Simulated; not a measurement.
**B6I: a trial structure relaxed**

Where does this trial cell of B6I go when cell and atoms are let free?

Computed with an electronic-structure code (DFT PBE, scalar-relativistic, plane waves, PAW, unless a step's input says otherwise).

## Step 1: The system as given

The structure is cubic, space group Pm-3m (No. 221). The conventional cell has a = 4.449 Å, b = 4.449 Å, c = 4.449 Å, α = 90.00°, β = 90.00°, γ = 90.00°. B (site symmetry 4mm) has 5 B at 1.81 to 1.87 Å as nearest neighbours. Around I (site symmetry m-3m) lie 24 B at 3.27 Å.

As a file:

```cif
data_structure
_symmetry_space_group_name_H-M 'Pm-3m'
_symmetry_Int_Tables_number 221
_cell_length_a 4.4491
_cell_length_b 4.4491
_cell_length_c 4.4491
_cell_angle_alpha 90.000
_cell_angle_beta 90.000
_cell_angle_gamma 90.000
_cell_volume 88.07
loop_
_atom_site_label
_atom_site_type_symbol
_atom_site_symmetry_multiplicity
_atom_site_Wyckoff_symbol
_atom_site_fract_x
_atom_site_fract_y
_atom_site_fract_z
_atom_site_occupancy
B1 B 6 f 0.20314 0.50000 0.50000 1
I1 I 1 a 0.00000 0.00000 0.00000 1
```

A structure generator made this guess: species swapped into a database cell of SrB6 (Pm-3m, No. 221), with I on the Sr sites. Lengths come from tabulated atomic sizes and are only a guess.

## Step 2: The guess as it stands, on a coarse mesh

Contents of input.yaml:

```yaml
crystal:
  lattice:
    - [4.44907477, 0.0, 0.0]
    - [0.0, 4.44907477, 0.0]
    - [0.0, 0.0, 4.44907477]
  atoms:
    - { symbol: B, position: [0.20313881, 0.5, 0.5] }
    - { symbol: B, position: [0.5, 0.5, 0.79686119] }
    - { symbol: B, position: [0.5, 0.5, 0.20313881] }
    - { symbol: B, position: [0.5, 0.20313881, 0.5] }
    - { symbol: B, position: [0.5, 0.79686119, 0.5] }
    - { symbol: B, position: [0.79686119, 0.5, 0.5] }
    - { symbol: I, position: [0.0, 0.0, 0.0] }
basis:
  ecutwfc: 420
kpoints:
  mp_grid: { grid: [4, 4, 4] }
hamiltonian:
  xc: pbe
scf:
  occupations: { method: gaussian, width: 0.1 }
  lower_state_search: "off"
output:
  forces: true
  stress: true
  eigenvalues: true
```

Run with:

```bash
$ dft run input.yaml --threads 1 --pin off --max-ram 2048MiB --backend cpu --events-out ev --progress --plain --runs-dir out
```

Log, cut to the lines that bear on the results:

```text
Warning: RAYON_NUM_THREADS=1 ignored (pool sized by the plan → 1); use --threads N
[...]
Pseudopotentials: kind: paw
Pseudopotential: B, paw, valence charge 3, recommended cutoff 420 eV (normal), B.paw
Pseudopotential: I, paw, valence charge 17, recommended cutoff 420 eV (normal), I.paw
Functional definition: PBE
[...]
Crystal: 7 atoms, lattice volume = 88.066 Å³
Basis set: ecut = 420 eV, 1743 PW (Γ), exchange–correlation on 60×60×60 points (8 copies of the dense FFT grid, shifted against one another)
Bands: 25, of which v1, the nominal top of the filled ones, is band 18 counted from 1 (17 counted from 0)
Symmetry: 48 space group operations
Space group: Pm-3m (ITA 221), of the structure as read, at distance tolerance 4.4e-5 Å
k-points: 10 of 64
[...]
SCF iter   1: F=—  HF=-8443.645937 eV  |F-HF|=—  |Δ(HF+E_count)|=         —  Δρ=8.40e-3  dr2=2.03e-1  ethr=1.77e-3  ⟨swp⟩=7.5  Hψ=1332  notcnv=0  defer=8
[...]
SCF iter   7: F=-8443.611217 eV  HF=-8443.611217 eV  |F-HF|=2.02e-8  |Δ(HF+E_count)|=   2.80e-7  Δρ=4.23e-6  dr2=2.28e-8  ethr=2.86e-10  ⟨swp⟩=10.7  Hψ=1267  notcnv=0
[...]
SCF converged after 7 iterations
Free energy (F): -8443.611217 eV
[...]
E sigma→0 (E₀):  -8443.601243 eV
Entropy (-TS):   -0.019949 eV (-2.850 meV/atom)
Fermi energy:    7.004250 eV
[...]
--- Forces (eV/Å), atoms counted from 1 ---
  atom   1  B     -0.40136911    -0.00000000     0.00000000
  atom   2  B      0.00000000    -0.00000000     0.40136911
  atom   3  B      0.00000000    -0.00000000    -0.40136911
  atom   4  B      0.00000000    -0.40136911     0.00000000
  atom   5  B     -0.00000000     0.40136911    -0.00000000
  atom   6  B      0.40136911     0.00000000     0.00000000
  atom   7  I     -0.00000000    -0.00000000     0.00000000
[...]
--- Stress (GPa, compression-positive) ---
      -12.297760      -0.000000       0.000000
       -0.000000     -12.297760       0.000000
       -0.000000       0.000000     -12.297760
  P = ⅓ Tr σ = -12.2978 GPa (-122.978 kbar)
--- Band table (eV; the first three rows and the last of 10) ---
  k-point 0: bands = ["-38.4008", "-38.4008", "-38.3991", "-38.3991", "-38.3991", "-6.9485", "-4.8253", "0.6857", "0.6857", "0.6857", "2.3376", "2.3863", "2.3863", "5.7362", "5.7362", "5.7362", "6.9837", "6.9837", "6.9837", "9.9389", "9.9389", "9.9389", "13.6464", "13.6464", "15.4725"]
[...]
```

It took 1.2 s on 1 thread of Intel Xeon Platinum 8488C (Sapphire Rapids), shared host; peak memory 0.38 GiB.

From the probe: pressure -12.3 GPa, largest force 0.40 eV/Å, gap on this mesh none (metal). A cheap, loose relaxation comes first.

## Step 3: Coarse relaxation

Changes to input.yaml since step 2:

```diff
@@ -26 +26,6 @@
   eigenvalues: true
+relax:
+  adjacent_minimum: "off"
+  f_tol: 0.04
+  max_steps: 70
+  cell: { stress_tol: 0.4 }
```

Run with:

```bash
$ dft run input.yaml --threads 1 --pin off --max-ram 2048MiB --backend cpu --events-out ev --progress --plain --runs-dir out
```

Log:

```text
Warning: RAYON_NUM_THREADS=1 ignored (pool sized by the plan → 1); use --threads N
Engine: dft, x86_64-unknown-linux-gnu
[... 4 set-up lines as earlier in the session ...]
  parameter kappa = 0.804
  parameter beta = 0.06672455060314922
  exchange = pbe_x(kappa = kappa, mu = beta*pi^2/3)
  correlation = pbe_c(beta = beta)
Crystal: 7 atoms, lattice volume = 88.066 Å³
Basis set: ecut = 420 eV, 1743 PW (Γ), exchange–correlation on 60×60×60 points (8 copies of the dense FFT grid, shifted against one another)
Bands: 25, of which v1, the nominal top of the filled ones, is band 18 counted from 1 (17 counted from 0)
[... 2 set-up lines as earlier in the session ...]
k-points: 10 of 64
Non-local potential: B, projectors of the file, l = 0: 2, l = 1: 2, l = 2: 1
Non-local potential: I, projectors of the file, l = 0: 2, l = 1: 2, l = 2: 2, l = 3: 2
PAW form: soft (Blöchl's): semilocal exchange-correlation on the pseudo side does not see the compensation charge
PAW one-centre angular grid: B, 110 points (default); XC on 64 Gauss nodes
PAW one-centre angular grid: I, 590 points (default); XC on 64 Gauss nodes
Initial density: superposition of atomic densities (neutral atoms: chi_scale 0, normalization atom), corrected by the library's trained network
Initial wavefunctions: pseudopotential atomic-orbital guess
Functional: x = pbe(κ = 0.804, μ = 0.2195149727645171), c = pbe(β = 0.06672455060314922)
SCF iter   1: F=—  HF=-8443.645936 eV  |F-HF|=—  |Δ(HF+E_count)|=         —  Δρ=8.40e-3  dr2=2.03e-1  ethr=1.77e-3  ⟨swp⟩=7.5  Hψ=1332  notcnv=0  defer=8
preconditioner: auto → Kerker (q_TF=auto, 2.339 Å⁻¹)  [metal: Δε(μ)=0.038 eV  Ē_g=9.923 eV  σ=0.100 eV  W_gap=0.20  n_scr=18 (ndim 8)  ℏωp=19.8 eV  f_vac=0.000  D(μ)=4.64/eV (n_scr^D=32)]
SCF iter   2: F=—  HF=-8443.627326 eV  |F-HF|=—  |Δ(HF+E_count)|=   1.86e-2  Δρ=5.63e-3  dr2=9.07e-2  ethr=5.80e-4  ⟨swp⟩=1.0  Hψ=330  notcnv=0  defer=8
SCF iter   3: F=—  HF=-8443.611047 eV  |F-HF|=—  |Δ(HF+E_count)|=   1.63e-2  Δρ=8.52e-4  dr2=6.87e-4  ethr=2.59e-4  ⟨swp⟩=1.9  Hψ=304  notcnv=0  defer=8
SCF iter   4: F=—  HF=-8443.611268 eV  |F-HF|=—  |Δ(HF+E_count)|=   2.21e-4  Δρ=2.77e-4  dr2=4.28e-5  ethr=1.96e-6  ⟨swp⟩=2.0  Hψ=398  notcnv=0  defer=8
SCF iter   5: F=—  HF=-8443.611218 eV  |F-HF|=—  |Δ(HF+E_count)|=   5.08e-5  Δρ=1.00e-4  dr2=7.24e-6  ethr=1.22e-7  ⟨swp⟩=2.0  Hψ=399  notcnv=0  defer=10
SCF iter   6: F=—  HF=-8443.611217 eV  |F-HF|=—  |Δ(HF+E_count)|=   7.50e-7  Δρ=1.79e-5  dr2=2.83e-7  ethr=2.07e-8  ⟨swp⟩=2.0  Hψ=400  notcnv=0  defer=10
SCF iter   7: F=-8443.611217 eV  HF=-8443.611217 eV  |F-HF|=2.02e-8  |Δ(HF+E_count)|=   2.80e-7  Δρ=4.23e-6  dr2=2.28e-8  ethr=2.86e-10  ⟨swp⟩=10.5  Hψ=1279  notcnv=0
SCF 1 converged in 7 iterations: F = -8443.611217 eV  dr2 = 2.28e-8
relax step   1: F+E_penalty+E_count = -8443.61121709 eV  Δ(F+E_penalty+E_count) = +0.000e0 eV  max|allowed force component| = 4.014e-1 eV/Å  Δτ_max = 0.0000 Å  P = -12.298 GPa  Ω = 88.066 Å³  (7 SCF iters, dr2 threshold 1.00e-7 eV, accepted)
Crystal: 7 atoms, lattice volume = 80.269 Å³
Basis set: ecut = 420 eV, 1551 PW (Γ), exchange–correlation on 60×60×60 points (8 copies of the dense FFT grid, shifted against one another)
Initial density: handed on by an earlier stage of this run
Initial wavefunctions: those handed on with the density
SCF iter   1: F=—  HF=-8444.289330 eV  |F-HF|=—  |Δ(HF+E_count)|=         —  Δρ=2.04e-2  dr2=1.17e0  ethr=3.10e-3  ⟨swp⟩=6.7  Hψ=1081  notcnv=0  defer=5
preconditioner: auto → Kerker (q_TF=auto, 2.376 Å⁻¹)  [metal: Δε(μ)=0.037 eV  Ē_g=10.414 eV  σ=0.100 eV  W_gap=0.20  n_scr=18 (ndim 8)  ℏωp=20.7 eV  f_vac=0.000  D(μ)=3.16/eV (n_scr^D=26)]
SCF iter   2: F=—  HF=-8444.070915 eV  |F-HF|=—  |Δ(HF+E_count)|=   2.18e-1  Δρ=9.21e-3  dr2=2.22e-1  ethr=3.10e-3  ⟨swp⟩=2.0  Hψ=358  notcnv=0  defer=9
SCF iter   3: F=—  HF=-8444.026232 eV  |F-HF|=—  |Δ(HF+E_count)|=   4.47e-2  Δρ=3.56e-3  dr2=1.41e-2  ethr=6.35e-4  ⟨swp⟩=2.4  Hψ=334  notcnv=0  defer=17
SCF iter   4: F=—  HF=-8444.025140 eV  |F-HF|=—  |Δ(HF+E_count)|=   1.09e-3  Δρ=1.38e-3  dr2=5.21e-3  ethr=4.02e-5  ⟨swp⟩=2.2  Hψ=419  notcnv=0  defer=17
SCF iter   5: F=—  HF=-8444.024433 eV  |F-HF|=—  |Δ(HF+E_count)|=   7.07e-4  Δρ=5.21e-4  dr2=6.78e-4  ethr=1.49e-5  ⟨swp⟩=1.0  Hψ=232  notcnv=0  defer=17
SCF iter   6: F=—  HF=-8444.024372 eV  |F-HF|=—  |Δ(HF+E_count)|=   6.06e-5  Δρ=7.87e-5  dr2=7.70e-6  ethr=1.94e-6  ⟨swp⟩=1.9  Hψ=270  notcnv=0  defer=17
SCF iter   7: F=-8444.024377 eV  HF=-8444.024377 eV  |F-HF|=2.91e-7  |Δ(HF+E_count)|=   5.20e-6  Δρ=2.13e-5  dr2=6.83e-7  ethr=2.00e-9  ⟨swp⟩=9.8  Hψ=1408  notcnv=0
SCF 2 converged in 7 iterations: F = -8444.024377 eV  dr2 = 6.83e-7
relax step   2: F+E_penalty+E_count = -8444.02437705 eV  Δ(F+E_penalty+E_count) = -4.132e-1 eV  max|allowed force component| = 2.130e-1 eV/Å  Δτ_max = 0.0188 Å  P = -3.013 GPa  Ω = 80.269 Å³  energy of the carried Pulay correction = +7.653e-3 eV  (7 SCF iters, dr2 threshold 7.00e-7 eV, accepted)
Crystal: 7 atoms, lattice volume = 78.349 Å³
iter 1 solved again at ethr=5.33e-4 eV; its pass at ethr=3.10e-3 eV (dr2=1.86e-1 eV) is discarded
SCF iter   1: F=—  HF=-8444.080177 eV  |F-HF|=—  |Δ(HF+E_count)|=         —  Δρ=7.93e-3  dr2=1.87e-1  ethr=5.33e-4  ⟨swp⟩=1.5  Hψ=1404  notcnv=0
preconditioner: auto → Kerker (q_TF=auto, 2.385 Å⁻¹)  [metal: Δε(μ)=0.044 eV  Ē_g=10.558 eV  σ=0.100 eV  W_gap=0.24  n_scr=18 (ndim 8)  ℏωp=21.0 eV  f_vac=0.000  D(μ)=3.90/eV (n_scr^D=32)]
SCF iter   2: F=—  HF=-8444.049185 eV  |F-HF|=—  |Δ(HF+E_count)|=   3.10e-2  Δρ=2.56e-3  dr2=1.88e-2  ethr=5.33e-4  ⟨swp⟩=1.9  Hψ=288  notcnv=0
SCF iter   3: F=—  HF=-8444.045521 eV  |F-HF|=—  |Δ(HF+E_count)|=   3.66e-3  Δρ=1.00e-3  dr2=1.14e-3  ethr=5.38e-5  ⟨swp⟩=1.4  Hψ=272  notcnv=0
SCF iter   4: F=—  HF=-8444.045381 eV  |F-HF|=—  |Δ(HF+E_count)|=   1.39e-4  Δρ=2.36e-4  dr2=6.13e-5  ethr=3.26e-6  ⟨swp⟩=2.2  Hψ=365  notcnv=0
SCF iter   5: F=—  HF=-8444.045394 eV  |F-HF|=—  |Δ(HF+E_count)|=   1.27e-5  Δρ=8.12e-5  dr2=7.14e-6  ethr=1.75e-7  ⟨swp⟩=2.0  Hψ=363  notcnv=0
SCF iter   6: F=-8444.045399 eV  HF=-8444.045399 eV  |F-HF|=2.05e-7  |Δ(HF+E_count)|=   4.70e-6  Δρ=1.66e-5  dr2=2.43e-7  ethr=2.00e-9  ⟨swp⟩=4.9  Hψ=1228  notcnv=0
SCF 3 converged in 6 iterations: F = -8444.045399 eV  dr2 = 2.43e-7
relax step   3: F+E_penalty+E_count = -8444.04539904 eV  Δ(F+E_penalty+E_count) = -2.102e-2 eV  max|allowed force component| = 1.853e-1 eV/Å  Δτ_max = 0.0008 Å  P = +0.039 GPa  Ω = 78.349 Å³  energy of the carried Pulay correction = +9.648e-3 eV  (6 SCF iters, dr2 threshold 7.00e-7 eV, accepted)
Crystal: 7 atoms, lattice volume = 78.363 Å³
iter 1 solved again at ethr=3.15e-5 eV; its pass at ethr=3.10e-3 eV (dr2=1.10e-2 eV) is discarded
SCF iter   1: F=—  HF=-8444.049824 eV  |F-HF|=—  |Δ(HF+E_count)|=         —  Δρ=2.40e-3  dr2=1.14e-2  ethr=3.15e-5  ⟨swp⟩=1.5  Hψ=1134  notcnv=0
preconditioner: auto → Kerker (q_TF=auto, 2.385 Å⁻¹)  [metal: Δε(μ)=0.044 eV  Ē_g=10.566 eV  σ=0.100 eV  W_gap=0.24  n_scr=18 (ndim 8)  ℏωp=21.0 eV  f_vac=0.000  D(μ)=4.24/eV (n_scr^D=32)]
SCF iter   2: F=—  HF=-8444.047803 eV  |F-HF|=—  |Δ(HF+E_count)|=   2.02e-3  Δρ=9.48e-4  dr2=1.34e-3  ethr=3.15e-5  ⟨swp⟩=1.0  Hψ=250  notcnv=0
SCF iter   3: F=—  HF=-8444.047463 eV  |F-HF|=—  |Δ(HF+E_count)|=   3.40e-4  Δρ=2.33e-4  dr2=6.15e-5  ethr=3.84e-6  ⟨swp⟩=2.2  Hψ=321  notcnv=0
SCF iter   4: F=—  HF=-8444.047439 eV  |F-HF|=—  |Δ(HF+E_count)|=   2.36e-5  Δρ=3.71e-5  dr2=1.76e-6  ethr=1.76e-7  ⟨swp⟩=2.1  Hψ=354  notcnv=0
SCF iter   5: F=-8444.047439 eV  HF=-8444.047439 eV  |F-HF|=8.60e-9  |Δ(HF+E_count)|=   1.94e-7  Δρ=1.37e-5  dr2=2.19e-7  ethr=2.00e-9  ⟨swp⟩=6.2  Hψ=1144  notcnv=0
SCF 4 converged in 5 iterations: F = -8444.047439 eV  dr2 = 2.19e-7
relax step   4: F+E_penalty+E_count = -8444.04743931 eV  Δ(F+E_penalty+E_count) = -2.040e-3 eV  max|allowed force component| = 4.893e-2 eV/Å  Δτ_max = 0.0052 Å  P = +0.012 GPa  Ω = 78.363 Å³  energy of the carried Pulay correction = +9.634e-3 eV  (5 SCF iters, dr2 threshold 7.00e-7 eV, accepted)
Crystal: 7 atoms, lattice volume = 78.370 Å³
iter 1 solved again at ethr=1.63e-6 eV; its pass at ethr=3.10e-3 eV (dr2=5.71e-4 eV) is discarded
SCF iter   1: F=—  HF=-8444.047714 eV  |F-HF|=—  |Δ(HF+E_count)|=         —  Δρ=5.33e-4  dr2=5.87e-4  ethr=1.63e-6  ⟨swp⟩=1.0  Hψ=1118  notcnv=0
preconditioner: auto → Kerker (q_TF=auto, 2.385 Å⁻¹)  [metal: Δε(μ)=0.079 eV  Ē_g=10.602 eV  σ=0.100 eV  W_gap=0.39  n_scr=18 (ndim 8)  ℏωp=21.0 eV  f_vac=0.000  D(μ)=4.22/eV (n_scr^D=32)]
SCF iter   2: F=—  HF=-8444.047611 eV  |F-HF|=—  |Δ(HF+E_count)|=   1.03e-4  Δρ=2.04e-4  dr2=6.68e-5  ethr=1.63e-6  ⟨swp⟩=1.0  Hψ=250  notcnv=0
SCF iter   3: F=—  HF=-8444.047589 eV  |F-HF|=—  |Δ(HF+E_count)|=   2.23e-5  Δρ=5.06e-5  dr2=2.84e-6  ethr=1.91e-7  ⟨swp⟩=2.2  Hψ=321  notcnv=0
SCF iter   4: F=-8444.047588 eV  HF=-8444.047588 eV  |F-HF|=4.22e-8  |Δ(HF+E_count)|=   8.79e-7  Δρ=7.58e-6  dr2=7.44e-8  ethr=4.27e-10  ⟨swp⟩=4.5  Hψ=1145  notcnv=0
SCF 5 converged in 4 iterations: F = -8444.047588 eV  dr2 = 7.44e-8
relax step   5: F+E_penalty+E_count = -8444.04758798 eV  Δ(F+E_penalty+E_count) = -1.487e-4 eV  max|allowed force component| = 4.681e-4 eV/Å  Δτ_max = 0.0011 Å  P = -0.002 GPa  Ω = 78.370 Å³  energy of the carried Pulay correction = +9.626e-3 eV  (4 SCF iters, dr2 threshold 1.50e-7 eV, accepted)
Initial wavefunctions: pseudopotential atomic-orbital guess (no wavefunctions were taken with the density)
iter 1 solved again at ethr=6.85e-8 eV; its pass at ethr=3.10e-3 eV (dr2=2.40e-5 eV) is discarded
SCF iter   1: F=—  HF=-8444.040790 eV  |F-HF|=—  |Δ(HF+E_count)|=         —  Δρ=2.03e-4  dr2=3.61e-6  ethr=6.85e-8  ⟨swp⟩=3.2  Hψ=1943  notcnv=0
preconditioner: auto → Kerker (q_TF=auto, 2.385 Å⁻¹)  [metal: Δε(μ)=0.078 eV  Ē_g=10.602 eV  σ=0.100 eV  W_gap=0.39  n_scr=18 (ndim 8)  ℏωp=21.0 eV  f_vac=0.000  D(μ)=4.24/eV (n_scr^D=32)]
SCF iter   2: F=—  HF=-8444.040808 eV  |F-HF|=—  |Δ(HF+E_count)|=   1.84e-5  Δρ=1.09e-4  dr2=1.01e-6  ethr=1.03e-8  ⟨swp⟩=2.1  Hψ=426  notcnv=0
SCF iter   3: F=—  HF=-8444.040815 eV  |F-HF|=—  |Δ(HF+E_count)|=   6.95e-6  Δρ=1.22e-5  dr2=2.54e-8  ethr=2.88e-9  ⟨swp⟩=2.0  Hψ=375  notcnv=0
SCF iter   4: F=-8444.040815 eV  HF=-8444.040815 eV  |F-HF|=2.24e-10  |Δ(HF+E_count)|=   7.79e-8  Δρ=1.40e-6  dr2=1.18e-9  ethr=1.28e-11  ⟨swp⟩=8.3  Hψ=1132  notcnv=0
SCF 6 converged in 4 iterations: F = -8444.040815 eV  dr2 = 1.18e-9
relax step   6: F+E_penalty+E_count = -8444.04081548 eV  Δ(F+E_penalty+E_count) = +6.772e-3 eV  max|allowed force component| = 2.743e-3 eV/Å  Δτ_max = 0.0000 Å  P = -0.089 GPa  Ω = 78.370 Å³  stress off target by 8.92e-2 GPa  SCF on the basis re-selected at this cell (its energy is not comparable with the rows above)  (4 SCF iters)
basis re-selected at this cell: Δ(F+E_penalty+E_count) = +6.772e-3 eV, ΔP = -0.087 GPa vs the last step (what re-selecting the basis moved, of the pressure what is left beyond the Pulay correction that the steps carried, after the strain that the cell walked since its last selection, with what the two solves' SCF thresholds leave and, on support functions, any second-order correction that the steps lacked; it is no measure of the basis error at this ecutwfc). This SCF's stress stands 8.92e-2 GPa from its target on what of the cell is left free (relax.cell.stress_tol is 4.00e-1 GPa) and its largest allowed force component is 2.74e-3 eV/Å (relax.f_tol is 4.00e-2 eV/Å): within both
SCF converged after 4 iterations
Free energy (F): -8444.040815 eV
Harris-Foulkes:  -8444.040815 eV  (|F-HF|=2.24e-10)
Internal energy: -8444.019607 eV  (E = F + TS)
E sigma→0 (E₀):  -8444.030211 eV
Entropy (-TS):   -0.021208 eV (-3.030 meV/atom)
Fermi energy:    8.591889 eV
--- Per-component energies (eV) ---
  E_band       = -296.351635
  E_kinetic    = 472.595215
  E_local      = -1903.908201  (includes V_loc(G=0)·N_el)
  E_nonlocal   = -20.884460
  E_hartree    = 968.061796
  E_xc         = -318.377200
  E_vxc        = -354.070507  (∫ρ·V_xc dr)
  E_paw        = -5284.100535  (= ΣΔE_a)
  E_vpaw       = -426.207708  (= ΣTr[D̂ρ^β])
  E_aug_tail   = -0.000079  (compensation charges beyond the density's cutoff)
  E_ewald      = -2357.406144
  E_smearing   = -0.021208  (= −TS)
  E_closure    = 0.000000  (closes the sum)
  Σ components = -8444.040815   (vs F -8444.040815, Δ=0.00e0)
--- Forces (eV/Å), atoms counted from 1 ---
  atom   1  B     -0.00274303     0.00000000     0.00000000
  atom   2  B     -0.00000000    -0.00000000     0.00274303
  atom   3  B      0.00000000     0.00000000    -0.00274303
  atom   4  B     -0.00000000    -0.00274303     0.00000000
  atom   5  B      0.00000000     0.00274303    -0.00000000
  atom   6  B      0.00274303    -0.00000000    -0.00000000
  atom   7  I      0.00000000     0.00000000     0.00000000
  max |Σ_I F_I| component: 9.40e-18 eV/Å
--- Stress (GPa, compression-positive) ---
       -0.089164       0.000000       0.000000
        0.000000      -0.089164      -0.000000
        0.000000      -0.000000      -0.089164
  P = ⅓ Tr σ = -0.0892 GPa (-0.892 kbar)
--- Band table (eV; the first three rows and the last of 10) ---
  k-point 0: bands = ["-37.1691", "-37.1691", "-37.1667", "-37.1667", "-37.1667", "-6.2183", "-3.5572", "1.7545", "1.7545", "1.7545", "3.5147", "3.5208", "3.5208", "7.2975", "7.2975", "7.2975", "8.5041", "8.5041", "8.5041", "11.3099", "11.3099", "11.3099", "15.0257", "15.0257", "17.7007"]
  k-point 1: bands = ["-37.1691", "-37.1689", "-37.1667", "-37.1667", "-37.1667", "-5.8843", "-3.9747", "1.0050", "2.1049", "2.1049", "2.7545", "3.6345", "5.2915", "5.9188", "5.9188", "7.7375", "8.5793", "8.7637", "8.7637", "10.2745", "12.4733", "12.4733", "15.6629", "16.6275", "16.8848"]
  k-point 2: bands = ["-37.1691", "-37.1686", "-37.1668", "-37.1668", "-37.1666", "-4.9956", "-4.9832", "0.9046", "1.9711", "2.6675", "2.6675", "3.7597", "4.7042", "4.7042", "6.8856", "7.9528", "8.6584", "9.0233", "9.0233", "9.5565", "12.7246", "12.7246", "15.2641", "15.9655", "17.3657"]
  k-point 9: bands = ["-37.1684", "-37.1684", "-37.1669", "-37.1669", "-37.1669", "-4.3934", "-4.2748", "0.4883", "0.4883", "0.4883", "2.6940", "2.6940", "2.6940", "7.4620", "7.4620", "7.4620", "9.6333", "9.6333", "9.6333", "14.1153", "15.9584", "15.9584", "15.9584", "16.6839", "16.6839"]
--- Relaxed structure (5 steps of the walk, 5 accepted, 1 SCFs on fresh bases) ---
  F+E_penalty+E_count = -8444.04081548 eV   max|allowed force component| = 2.743e-3 eV/Å   (the final SCF, on the basis selected at the relaxed cell)
  cell:  # Å, volume = 78.3703 Å³
    - [4.2794091595032, -2.438508174377797e-33, -1.0271626370065257e-33]
    - [-2.438508174377797e-33, 4.2794091595032, -6.419766481290786e-35]
    - [-1.0271626370065257e-33, -6.419766481290786e-35, 4.2794091595032]
  atoms:
    - { symbol: B, position: [0.2000140081300792, 0.5, 0.5] }
    - { symbol: B, position: [0.5, 0.5, 0.7999859918699208] }
    - { symbol: B, position: [0.5, 0.5, 0.2000140081300792] }
    - { symbol: B, position: [0.5, 0.2000140081300792, 0.5] }
    - { symbol: B, position: [0.5, 0.7999859918699208, 0.5] }
    - { symbol: B, position: [0.7999859918699208, 0.5, 0.5] }
    - { symbol: I, position: [-6.61448642764652e-19, -5.500467660884955e-19, -4.456075067046055e-19] }
```

Run time: 7 s. Hardware: 1 thread of Intel Xeon Platinum 8488C (Sapphire Rapids), shared host; peak memory 0.4 GiB.

Relaxation path:

```csv
step,E - E(step 1) (eV/cell),largest force component (eV/Å),pressure (GPa),volume (Å³)
1,0.0000,0.4014,-12.30,88.07
2,-0.4132,0.2130,-3.01,80.27
3,-0.4342,0.1853,0.04,78.35
4,-0.4362,0.0489,0.01,78.36
5,-0.4364,0.0005,0.00,78.37
6,-0.4296,0.0027,-0.09,78.37
```

Step 1 is the start. Step 6 repeats the geometry before it on a plane-wave basis chosen anew for that cell, so its energy need not be comparable with the rows above.

|  | before | after | change |
| --- | --- | --- | --- |
| a (Å) | 4.449 | 4.279 | -3.8 % |
| b (Å) | 4.449 | 4.279 | -3.8 % |
| c (Å) | 4.449 | 4.279 | -3.8 % |
| volume (Å³/atom) | 12.58 | 11.20 | -11.0 % |
| shortest distance (Å) | 1.808 | 1.712 | -5.3 % |
| space group (0.01 Å) | Pm-3m | Pm-3m | same |

Forces and stress were held to the start's 48 operations: a distortion of lower symmetry was not tested.

(Continued in part 2 of 2.)
